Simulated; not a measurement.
# triplet H2: levels of theory compared

Aim: a comparison of 6 runs (U-wB97M-V/3-21G, UBHLYP/3-21G, U-r2SCAN0/cc-pVTZ, UCAM-B3LYP/cc-pVTZ, RPA@PBE/cc-pVTZ, UMP2/3-21G) of triplet H2. 

The results are computed with an electronic-structure code.

23 further runs of the same task are left out: 23 set aside as unsound or not needed.

**Experimental background.**

H₂ is two protons held by a single σ bond made of one electron pair, and its light nuclei make zero-point motion and isotopic mass matter in almost every measured energy. Coulomb explosion imaging of a supersonic jet gives an equilibrium distance of 1.34 a.u., from a Morse fit to the measured potential [9]. This is unusually short against the accepted value of about 1.4 a.u. and is a poor test of a calculated bond length.

The strength of the bond has been measured very precisely in D₂. Laser spectroscopy of a supersonic beam gives an adiabatic ionization energy of 124745.39374 ± 0.00003 cm⁻¹ between rovibrational ground levels, and a thermochemical cycle then gives D₀ = 36748.36228 ± 0.00003 cm⁻¹ for the centroid of the N = 0 level [5]. The static well depth of D₂ is greater than D₀ by the zero-point energy, roughly 0.19 eV. The static adiabatic ionization energy lies above the measured one by roughly 0.09 eV, because the ion is more weakly bound and has less zero-point energy.

Rotation of H₂ appears in the Raman spectrum of para-enriched gas at about 3 bar and room temperature, with lines at 355 (J = 0→2), 586 (1→3), 812 (2→4) and 1032 cm⁻¹ (3→5) [6]. High in the ground-state well, the v = 11 levels of H₂ with J = 1, 3, 4 and 5 lie at 32937.7554 ± 0.0016, 33186.4791 ± 0.0016, 33380.1025 ± 0.0033 and 33615.5371 ± 0.0018 cm⁻¹ above v = 0, J = 0; they were extracted from two-photon EF–X transitions using known EF level energies [7]. They test the anharmonic part of the potential, not a harmonic frequency.

Electronic excitation weakens the bond. In VUV absorption of D₂, the B state has its v = 0 and v = 1 levels (J = 0) at 90633.47 and 91575.79 cm⁻¹ above the ground level, each ± 0.03 cm⁻¹ [4], a much smaller vibrational spacing than in the ground state. The C ¹Πᵤ⁻ level with v = 0, J = 1 lies at 99424.672 ± 0.006 cm⁻¹, an earlier laser value quoted in [4]. The Q(1) line of the D–X (0,0) band of D₂ is at 113162.66 ± 0.06 cm⁻¹ [8].

Electron energy loss shows broader envelopes. Fits averaged over beam energies of 14–25 keV put the main excitation peak at 12.67 ± 0.02 eV in H₂ and 12.80 ± 0.04 eV in D₂, for gas at about 30 K [2]. A fit with three excitation peaks at 18.6 keV, on gas with 96 % D₂, gives 11.793 ± 0.020, 12.730 ± 0.005 and 14.875 ± 0.011 eV [3]. The two D₂ values near 12.8 eV are not the same quantity: the first is the only excitation peak in its fit, the second is one of three.

The closed shell interacts only weakly with rare gases. At room temperature, the second virial coefficient of the deuteron shielding of dilute D₂, after subtraction of an estimated bulk susceptibility term, is −0.55 ± 0.20 in He, 0.27 ± 0.09 in Ne and −3.78 ± 0.62 ppm mL/mol in Ar [1]. The Ne value is a small difference of two large terms and is opposite in sign to the calculated −0.38 ppm mL/mol, so its sign is not secure.

Sources

[1] "Weak intermolecular interactions in gas-phase NMR" (2011, arXiv:1107.5261)
[2] "Electron scattering on hydrogen and deuterium molecules at 14-25 keV by the "Troitsk nu-mass" experiment" (2016, arXiv:1603.04243)
[3] "Precision measurement of the electron energy-loss function in tritium and deuterium gas for the KATRIN experiment" (2021, arXiv:2105.06930)
[4] "VUV Fourier-transform absorption study of the Lyman and Werner bands in D2" (2012, arXiv:1204.3024)
[5] "Improved Ionization and Dissociation Energies of the Deuterium Molecule" (2022, arXiv:2202.00532)
[6] "Reconversion of Parahydrogen Gas in Surfactant-Coated Glass NMR Tubes" (2023, doi:10.3390/molecules28052329)
[7] "Precision measurements and test of molecular theory in highly excited vibrational states of H2 (v = 11)" (2016, doi:10.1007/s00340-016-6570-1)
[8] "VUV Spectroscopic Study of the D^1\Pi State of Molecular Deuterium" (2013, arXiv:1301.0415)
[9] "Determination of the He-He, Ne-Ne, Ar-Ar, and H$_{2}$ interaction potential by wave function imaging" (2018, arXiv:1802.02787)

This is context; the session makes no direct comparison.

## (1) The system as given

H2 has 2 atoms, charge 0, and is taken as a triplet. SMILES of the parent species: `[H][H]`. The coordinates come from a PBE0-D4/def2-TZVP relaxation. That shape belongs to the parent species and isn't relaxed for this state.

Bond lengths: H1–H2 0.746 Å.

## (2) A single-point energy at U-wB97M-V/3-21G (run 1)

in.yaml

```yaml
basis:
  gaussian:
    orbitals: 3-21G.json
crystal:
  periodic: [false, false, false]
  atoms:
    - {symbol: H, position_ang: [0.319300, -0.099200, 0.165500]}
    - {symbol: H, position_ang: [-0.319300, 0.099200, -0.165500]}
magnetization:
  spin_polarized: true
  initial_magnetization: 2
hamiltonian:
  xc: {name: wB97M-V}
accuracy: high
```

The basis set 3-21G is read from a file made from the Basis Set Exchange's data (not shown).

Run with:

```
$ dft run in.yaml --threads 1 --pin off --max-ram 2610MiB --events-out events.jsonl --progress --plain --runs-dir runs
```

Standard output:

```text
Warning: RAYON_NUM_THREADS=1 ignored (pool sized by the plan → 1); use --threads N
Functional definition: wB97M-V
  name "wB97M-V"
  parameter omega = 0.3/bohr
  parameter cx = 0.15
  parameter cx01 = 1.007
  parameter cx10 = 0.259
  parameter css00 = 0.443
  parameter css04 = -1.437
  parameter css10 = -4.535
  parameter css20 = -3.390
  parameter css43 = 4.278
  parameter cos00 = 1.000
  parameter cos10 = 1.358
  parameter cos20 = 2.924
  parameter cos21 = -8.812
  parameter cos60 = -1.390
  parameter cos61 = 9.142
  parameter b = 6.0
  parameter c = 0.01
  gx(w, u) = 1 - cx + cx01*u + cx10*w
  gss(w, u) = css00 + css04*u^4 + css10*w + css20*w^2 + css43*w^4*u^3
  gos(w, u) = cos00 + cos10*w + (cos20 + cos21*u)*w^2 + (cos60 + cos61*u)*w^6
  exchange = spin_sum(e_x_unif_sr(omega)*gx(b97_w, b97_u_x)) + cx*exact_x_sr(omega) + exact_x_lr(omega)
  correlation = spin_sum(e_c_pw_mod_same_spin*gss(b97_w, b97_u_same))
      + integral(e_c_pw_mod_opposite_spin*gos(b97_w_opposite, b97_u_opposite)) + vv10(b, c)
42 factors; integrals over basis functions are off by at most 3.2e-8 eV
40 factors; integrals over basis functions are off by at most 5.3e-10 eV
mean field evaluation 1: about -19.9875 eV, gradient 3.4e0 eV
mean field evaluation 2: about -20.0820 eV, gradient 6.3e-1 eV
mean field evaluation 4: about -20.0803 eV, gradient 7.6e-1 eV
mean field evaluation 8: about -20.0853 eV, gradient 2.5e-4 eV
mean field -20.08533704 eV, -0.7381225218 hartree, gradient 3.3e-9 eV, S^2 2.000000; 0 other end points of the search recorded, 0 dependent functions left out
reference -20.08533844 eV, -0.7381225733 hartree; 2, 0 occupied and 2, 4 virtual orbitals, 42 factors
Total energy: -20.08533844 eV, -0.7381225733 hartree
```

It took 1.8 s on 1 thread of Arm Neoverse V1, shared host; peak memory 0.15 GiB.

## (3) The energy at UBHLYP/3-21G (run 2)

run.yaml

```yaml
crystal:
  periodic: [false, false, false]
  atoms:
    - {symbol: H, position_ang: [0.319300, -0.099200, 0.165500]}
    - {symbol: H, position_ang: [-0.319300, 0.099200, -0.165500]}
basis:
  gaussian:
    orbitals: 3-21G.json
magnetization:
  spin_polarized: true
  initial_magnetization: 2
hamiltonian:
  xc: {name: BHLYP}
accuracy: high
```

The basis set 3-21G is read from a file made from the Basis Set Exchange's data (not shown).

Run with:

```
$ dft run run.yaml --threads 1 --pin off --max-ram 2610MiB --events-out events.jsonl --progress --plain --runs-dir runs
```

Standard output:

```text
Warning: RAYON_NUM_THREADS=1 ignored (pool sized by the plan → 1); use --threads N
Functional definition: BHLYP
  name "BHLYP"
  parameter a = 0.5
  exchange = (1 - a)*b88_x + a*exact_x
  correlation = lyp_c
42 factors; integrals over basis functions are off by at most 3.2e-8 eV
mean field evaluation 1: about -20.3281 eV, gradient 3.3e0 eV
mean field evaluation 2: about -20.4110 eV, gradient 3.7e-1 eV
mean field evaluation 4: about -20.4241 eV, gradient 4.5e-1 eV
mean field evaluation 8: about -20.4257 eV, gradient 9.8e-6 eV
mean field -20.42566396 eV, -0.7506293057 hartree, gradient 2.6e-8 eV, S^2 2.000000; 0 other end points of the search recorded, 0 dependent functions left out
reference -20.42567765 eV, -0.7506298085 hartree; 2, 0 occupied and 2, 4 virtual orbitals, 42 factors
Total energy: -20.42567765 eV, -0.7506298085 hartree
```

It took 0.2 s on 1 thread of Arm Neoverse V1, shared host.

Runs 3 to 4 aren't shown in full; the table further down has their settings and results.

## (4) A single-point energy at RPA@PBE/cc-pVTZ (run 5)

in.yaml

```yaml
crystal:
  periodic: [false, false, false]
  atoms:
    - {symbol: H, position_ang: [0.319300, -0.099200, 0.165500]}
    - {symbol: H, position_ang: [-0.319300, 0.099200, -0.165500]}
basis:
  gaussian: {orbitals: cc-pVTZ}
magnetization: {spin_polarized: true, initial_magnetization: 2}
hamiltonian: {xc: {name: PBE}}
correlation: {method: rpa, frozen_orbitals: {H: 0}}
accuracy: high
```

Run with:

```
$ dft run in.yaml --threads 1 --pin off --max-ram 2610MiB --events-out events.jsonl --progress --plain --runs-dir runs
```

Standard output:

```text
Warning: RAYON_NUM_THREADS=1 ignored (pool sized by the plan → 1); use --threads N
Functional definition: PBE
  name "PBE"
  parameter kappa = 0.804
  parameter beta = 0.06672455060314922
  exchange = pbe_x(kappa = kappa, mu = beta*pi^2/3)
  correlation = pbe_c(beta = beta)
315 factors; integrals over basis functions are off by at most 2.9e-9 eV
mean field evaluation 1: about -21.4923 eV, gradient 1.4e0 eV
mean field evaluation 2: about -21.4701 eV, gradient 1.3e0 eV
mean field evaluation 4: about -21.4884 eV, gradient 4.9e-2 eV
mean field evaluation 8: about -21.4881 eV, gradient 1.4e-4 eV
mean field -21.48807862 eV, -0.7896723242 hartree, gradient 4.1e-9 eV, S^2 2.000000; 0 other end points of the search recorded, 0 dependent functions left out
reference -21.11608666 eV, -0.7760018719 hartree; 2, 0 occupied and 26, 28 virtual orbitals, 315 factors
Total energy: -22.14575580 eV, -0.8138415149 hartree
```

Wall time 0.44 s (1 thread of Arm Neoverse V1, shared host).

## (5) A single-point energy at UMP2/3-21G (run 6)

molecule.yaml

```yaml
basis:
  gaussian:
    orbitals: 3-21G.json
crystal:
  periodic: [false, false, false]
  atoms:
    - symbol: H
      position_ang: [0.319300, -0.099200, 0.165500]
    - symbol: H
      position_ang: [-0.319300, 0.099200, -0.165500]
accuracy: high
correlation:
  method: mp2
  frozen_orbitals: {H: 0}
magnetization:
  spin_polarized: true
  initial_magnetization: 2
```

The basis set 3-21G is read from a file made from the Basis Set Exchange's data (not shown).

Run with:

```
$ dft run molecule.yaml --threads 1 --pin off --max-ram 2610MiB --events-out events.jsonl --progress --plain --runs-dir runs
```

Standard output:

```text
Warning: RAYON_NUM_THREADS=1 ignored (pool sized by the plan → 1); use --threads N
Functional definition: HF
  name "HF"
  exchange = exact_x
  correlation = 0
42 factors; integrals over basis functions are off by at most 3.2e-8 eV
mean field evaluation 1: about -20.2342 eV, gradient 4.8e0 eV
mean field evaluation 2: about -20.2601 eV, gradient 4.9e0 eV
mean field evaluation 4: about -20.4465 eV, gradient 3.5e-2 eV
mean field evaluation 8: about -20.4471 eV, gradient 7.1e-9 eV
mean field -20.44705002 eV, -0.7514152286 hartree, gradient 5.9e-8 eV, S^2 2.000000; 0 other end points of the search recorded, 0 dependent functions left out
reference -20.44705002 eV, -0.7514152286 hartree; 2, 0 occupied and 2, 4 virtual orbitals, 42 factors
second order -0.02347685 eV of doubles, -0.00000000 eV of singles
Total energy: -20.47052687 eV, -0.7522779869 hartree
```

Wall time 0.04 s (1 thread of Arm Neoverse V1, shared host).

## (6) Overview of the runs

```
run               level  frozen core orbitals  energy (Eh)   ⟨S²⟩  wall time
  1     U-wB97M-V/3-21G                     –    -0.738123  2.000      1.8 s
  2        UBHLYP/3-21G                     –    -0.750630  2.000      0.2 s
  3   U-r2SCAN0/cc-pVTZ                     –    -0.788469  2.000     0.79 s
  4  UCAM-B3LYP/cc-pVTZ                     –    -0.780944  2.000     0.46 s
  5     RPA@PBE/cc-pVTZ                     0    -0.813842  2.000     0.44 s
  6          UMP2/3-21G                     0    -0.752278  2.000     0.04 s
```

## (7) What came out

| quantity | value |
| --- | --- |
| run 6: total energy | -0.75228 Eh |
| run 6: correlation energy | -0.9 mEh |
| run 6: ⟨S²⟩ of the reference determinant | 2.000 |

In words: Totals of different functionals can't be ranked against each other. All runs together took 3.7 s, the longest 1.8 s.
